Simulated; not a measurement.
# PbS: stress in a strained cell

Aim: deform PbS (zz strain of +3 %) and compute stress, forces and field gradients with LAPW, PAW and all-electron datasets made for the crystal.

Method: DFT PBE, scalar-relativistic.

## Step 1: The starting structure

Symmetry: C2/m, No. 12, monoclinic system. Conventional cell: a = 5.881 Å, b = 5.800 Å, c = 11.759 Å, α = 90.00°, β = 95.27°, γ = 90.00°. Pb (site symmetry m) is surrounded by 5 S at 2.75 to 2.98 Å. S (site symmetry m) is surrounded by 5 Pb at 2.75 to 2.98 Å.

As a file:

```cif
data_structure
_symmetry_space_group_name_H-M 'P 1'
_symmetry_Int_Tables_number 1
_cell_length_a 4.1300
_cell_length_b 4.1300
_cell_length_c 11.7590
_cell_angle_alpha 93.750
_cell_angle_beta 93.750
_cell_angle_gamma 89.205
_cell_volume 199.70
loop_
_atom_site_label
_atom_site_type_symbol
_atom_site_fract_x
_atom_site_fract_y
_atom_site_fract_z
_atom_site_occupancy
Pb1 Pb 0.77560 0.77560 0.63638 1
Pb2 Pb 0.22440 0.22440 0.36362 1
S1 S 0.26840 0.26840 0.59860 1
S2 S 0.73160 0.73160 0.40140 1
```

Atoms are numbered in the order of the input: Pb1, Pb2, S3, S4.

## Step 2: The deformed structure

Space group C2/m before, C2/m after.

## Step 3: LAPW, all electrons

input.yaml

```yaml
crystal:
  lattice:
    - [2.9405, -2.9, 0.0]
    - [2.9405, 2.9, 0.0]
    - [-1.08005, 0.0, 12.0605687]
  atoms:
    - { symbol: Pb, position: [0.7756, 0.7756, 0.63638] }
    - { symbol: Pb, position: [0.2244, 0.2244, 0.36362] }
    - { symbol: S, position: [0.2684, 0.2684, 0.5986] }
    - { symbol: S, position: [0.7316, 0.7316, 0.4014] }
kpoints:
  mp_grid: { grid: [7, 7, 3] }
  band_path:
    path:
      - [0.0, 0.0, 0.0]
      - [-0.4951108913, 0.4951108913, 0.0]
      - [-0.5048891087, -0.4951108913, 0.0]
      - [-0.5, -0.5, 0.0]
      - [0.0, 0.0, 0.0]
      - [-0.5, -0.5, 0.5]
      - [-0.5155073626, -0.4844926374, 0.5]
      - [-0.4844926374, 0.4844926374, 0.5]
      - [0.0, 0.0, 0.5]
    npoints: 5
scf:
  occupations: { method: fermi_dirac, width: 0.01 }
hamiltonian:
  xc: pbe
  pseudopotentials: { kind: all_electron, lapw: { basis_error: 0.0005 } }
output:
  forces: true
  stress: true
  eigenvalues: true
```

The run is started by

```
> dft run input.yaml --threads 1 --pin off --max-ram 4096MiB --backend cpu --events-out ev --progress --plain --runs-dir out
```

What it wrote:

```text
LAPW: plane waves up to 7.444 Å⁻¹, error target 5.0e-4 eV per atom; small_component_spin mean_spin; S in spheres of 1.241 Å, 14 of its electrons in bands, Dirac shells []; Pb in spheres of 1.593 Å, 36 of its electrons in bands, Dirac shells []
Engine: dft
Pseudopotentials: kind: all_electron
Pseudopotential: Pb, LAPW, valence charge 36, Koelling and Harmon's equation, gaussian nucleus
Pseudopotential: S, LAPW, valence charge 14, Koelling and Harmon's equation, gaussian nucleus
Functional definition: PBE
  parameter kappa = 0.804
  parameter beta = 0.06672455060314922
  exchange = pbe_x(kappa = kappa, mu = beta*pi^2/3)
  correlation = pbe_c(beta = beta)
Crystal: 4 atoms, lattice volume = 205.692 Å³
Basis set: ecut = 211.10745593818925 eV, 1403 PW (Γ), exchange–correlation at level 2
Bands: 60, of which v1, the nominal top of the filled ones, is band 50 counted from 1 (49 counted from 0)
Symmetry: 4 space group operations
Space group: C2/m (ITA 12), of the structure as read, at distance tolerance 5.9e-5 Å
k-points: 44 of 147
Non-local potential: Pb, projectors of the file, none
Non-local potential: S, projectors of the file, none
Initial density: superposition of atomic densities (neutral atoms: chi_scale 0, normalization atom)
Initial wavefunctions: plane waves of lowest kinetic energy (no species holds an atomic orbital)
Functional: x = pbe(κ = 0.804, μ = 0.2195149727645171), c = pbe(β = 0.06672455060314922)
iter 1 solved again at ethr=4.75e-3 eV; its pass at ethr=1.00e-1 eV (dr2=4.75e0 eV) is discarded
SCF iter   1: F=—  HF=-1157861.807065 eV  |F-HF|=—  |Δ(HF+E_count)|=         —  Δρ=2.73e-2  dr2=4.75e0  ethr=4.75e-3  ⟨swp⟩=2.0  Hψ=16875  notcnv=0
preconditioner: auto → Resta (q_TF=auto, 2.419 Å⁻¹)  ε∞=2.1  [insulator: Δε(μ)=2.516 eV  Ē_g=15.515 eV  σ=0.010 eV  W_gap=1.00  n_scr=54 (ndim 8)  ℏωp=16.4 eV  f_vac=0.483  D(μ)=0.00/eV (n_scr^D=0)  ε∞_Penn≈2.1  vacuum switching on, ρ_ref=1.7e-2 e/Å³]
iter 2 solved again at ethr=1.14e-4 eV; its pass at ethr=4.75e-3 eV (dr2=1.14e-1 eV) is discarded
SCF iter   2: F=—  HF=-1157860.348830 eV  |F-HF|=—  |Δ(HF+E_count)|=    1.46e0  Δρ=6.91e-3  dr2=1.13e-1  ethr=1.14e-4  ⟨swp⟩=2.4  Hψ=13777  notcnv=0  defer=1
SCF iter   3: F=—  HF=-1157860.317507 eV  |F-HF|=—  |Δ(HF+E_count)|=         —  Δρ=4.51e-3  dr2=9.75e-2  ethr=1.13e-4  ⟨swp⟩=3.0  Hψ=8703  notcnv=0
the basis was enlarged: its passes take 848.0 KiB over the memory plan, 1 of 1 planned eigensolver slots
SCF iter   4: F=—  HF=-1157860.320937 eV  |F-HF|=—  |Δ(HF+E_count)|=   3.43e-3  Δρ=2.00e-3  dr2=1.80e-2  ethr=9.75e-5  ⟨swp⟩=3.2  Hψ=8636  notcnv=0
SCF iter   5: F=—  HF=-1157860.317391 eV  |F-HF|=—  |Δ(HF+E_count)|=   3.55e-3  Δρ=5.10e-4  dr2=1.05e-3  ethr=1.80e-5  ⟨swp⟩=3.0  Hψ=8384  notcnv=0
SCF iter   6: F=—  HF=-1157860.317682 eV  |F-HF|=—  |Δ(HF+E_count)|=   2.91e-4  Δρ=1.23e-4  dr2=6.31e-5  ethr=1.05e-6  ⟨swp⟩=3.0  Hψ=8519  notcnv=0
SCF iter   7: F=—  HF=-1157860.317690 eV  |F-HF|=—  |Δ(HF+E_count)|=   8.19e-6  Δρ=4.37e-5  dr2=1.09e-5  ethr=6.31e-8  ⟨swp⟩=3.0  Hψ=8003  notcnv=0
SCF iter   8: F=—  HF=-1157860.317692 eV  |F-HF|=—  |Δ(HF+E_count)|=   1.45e-6  Δρ=1.06e-5  dr2=4.57e-7  ethr=1.09e-8  ⟨swp⟩=3.0  Hψ=8029  notcnv=0
SCF iter   9: F=-1157860.317692 eV  HF=-1157860.317692 eV  |F-HF|=2.00e-8  |Δ(HF+E_count)|=   3.59e-7  Δρ=2.45e-6  dr2=1.75e-8  ethr=4.57e-10  ⟨swp⟩=3.0  Hψ=8248  notcnv=0
SCF 1 converged in 9 iterations: F = -1157860.317692 eV  dr2 = 1.75e-8
NSCF: frozen V_eff on 41 k-points
SCF converged after 9 iterations
Free energy (F): -1157860.317692 eV
Harris-Foulkes:  -1157860.317692 eV  (|F-HF|=2.00e-8)
Internal energy: -1157860.317692 eV  (E = F + TS)
E sigma→0 (E₀):  -1157860.317692 eV
Fermi energy:    4.068009 eV
--- Per-component energies (eV) ---
  E_band       = -7789.744003
  E_kinetic    = 1331761.593329
  E_xc         = -22555.540591
  E_electrostatic = -2467066.370430  (all electrons and nuclei)
  E_smearing   = -0.000000  (= −TS)
  E_closure    = 0.000000  (closes the sum)
  E_atoms      = -1157843.251586  (free atoms, spherical and without spin; not in F)
  Σ components = -1157860.317692   (vs F -1157860.317692, Δ=0.00e0)
  Basis errors (estimates in eV, not in F): energy 2.3e-4 per atom: plane waves 2.2e-4 (1.3e-4 summed), levels above the bands 1.9e-294, relativity 2.5e-8, radial functions 1.8e-5, core shells 2.5e-8; eigenvalues (radial functions only) 4.7e-7; not estimated: angular momenta, meshes, grids; target (lapw.basis_error) 5.0e-4; muffin-tin radii S 1.241 Å, Pb 1.593 Å
--- Forces (eV/Å), atoms counted from 1 ---
  atom   1  Pb    -0.00111685     0.00000000    -0.66037353
  atom   2  Pb     0.00111685    -0.00000000     0.66037353
  atom   3  S     -0.00391583     0.00000000    -0.23801024
  atom   4  S      0.00391583    -0.00000000     0.23801024
  max |Σ_I F_I| component: 8.67e-19 eV/Å
--- Stress (GPa, compression-positive) ---
        0.175782       0.000000      -0.010033
        0.000000       1.015900       0.000000
       -0.010033       0.000000      -2.133711
  P = ⅓ Tr σ = -0.3140 GPa (-3.140 kbar)
--- Band table (eV; the first three rows and the last of 44) ---
  k-point 0: bands = ["-200.9273", "-200.9273", "-145.7059", "-145.7059", "-145.7058", "-145.7058", "-145.7010", "-145.7010", "-135.4673", "-135.4673", "-124.5013", "-124.5013", "-124.5009", "-124.5009", "-124.5005", "-124.5005", "-124.4979", "-124.4979", "-124.4960", "-124.4960", "-124.4936", "-124.4936", "-124.4929", "-124.4929", "-77.3165", "-77.3164", "-77.3102", "-77.3101", "-77.3025", "-77.3025", "-12.9012", "-12.8338", "-12.8262", "-12.8194", "-12.7985", "-12.7946", "-12.7783", "-12.7736", "-12.7721", "-12.7674", "-9.1690", "-7.8805", "-3.4867", "-2.1174", "0.3425", "1.0357", "1.1758", "2.0237", "2.1432", "3.4750", "4.7184", "6.3683", "8.5542", "8.6188", "8.7332", "8.9803", "9.6930", "9.7764", "9.9270", "10.1827"]
  k-point 1: bands = ["-200.9273", "-200.9273", "-145.7059", "-145.7059", "-145.7058", "-145.7058", "-145.7010", "-145.7010", "-135.4673", "-135.4673", "-124.5013", "-124.5013", "-124.5009", "-124.5009", "-124.5005", "-124.5005", "-124.4979", "-124.4979", "-124.4960", "-124.4960", "-124.4936", "-124.4936", "-124.4929", "-124.4929", "-77.3165", "-77.3164", "-77.3102", "-77.3101", "-77.3025", "-77.3025", "-12.9012", "-12.8338", "-12.8262", "-12.8194", "-12.7985", "-12.7946", "-12.7783", "-12.7736", "-12.7721", "-12.7674", "-9.1690", "-7.8805", "-3.4868", "-2.1172", "0.3436", "1.0357", "1.1758", "2.0237", "2.1432", "3.4750", "4.6357", "6.7787", "7.9775", "8.5543", "8.7328", "8.9799", "9.6937", "9.7585", "9.9278", "10.1820"]
  k-point 2: bands = ["-200.9273", "-200.9273", "-145.7059", "-145.7059", "-145.7058", "-145.7058", "-145.7010", "-145.7010", "-135.4673", "-135.4673", "-124.5013", "-124.5013", "-124.5009", "-124.5009", "-124.5005", "-124.5005", "-124.4979", "-124.4979", "-124.4960", "-124.4960", "-124.4936", "-124.4936", "-124.4929", "-124.4929", "-77.3164", "-77.3164", "-77.3102", "-77.3102", "-77.3025", "-77.3025", "-12.8920", "-12.8314", "-12.8187", "-12.8111", "-12.7991", "-12.7949", "-12.7823", "-12.7797", "-12.7730", "-12.7723", "-9.0495", "-7.8280", "-3.7610", "-2.4763", "0.3698", "1.2318", "1.3423", "2.2112", "2.4860", "3.3410", "4.8928", "6.4956", "7.5214", "8.2369", "8.3436", "8.8977", "9.2548", "9.5707", "10.1081", "10.9140"]
  k-point 43: bands = ["-200.9273", "-200.9273", "-145.7059", "-145.7059", "-145.7058", "-145.7058", "-145.7010", "-145.7010", "-135.4673", "-135.4673", "-124.5013", "-124.5013", "-124.5009", "-124.5009", "-124.5005", "-124.5005", "-124.4979", "-124.4979", "-124.4960", "-124.4960", "-124.4936", "-124.4936", "-124.4929", "-124.4929", "-77.3164", "-77.3164", "-77.3102", "-77.3102", "-77.3026", "-77.3025", "-12.8975", "-12.8948", "-12.8179", "-12.8131", "-12.7969", "-12.7966", "-12.7879", "-12.7821", "-12.7438", "-12.7437", "-7.6099", "-7.5675", "-3.5389", "-3.4971", "-0.5782", "-0.2596", "0.6190", "0.9419", "1.9608", "2.0535", "6.6040", "6.9168", "8.0762", "8.1382", "8.2936", "8.3994", "10.2870", "10.8008", "10.8988", "11.0583"]
```

Run time: 46 s. Hardware: 1 thread of Intel Xeon 6975P-C (Granite Rapids), shared host; peak memory 0.72 GiB.

Result: pressure -0.31 GPa; gap 1.13 eV; largest force 0.660 eV/Å.

(Continued in part 2 of 2.)
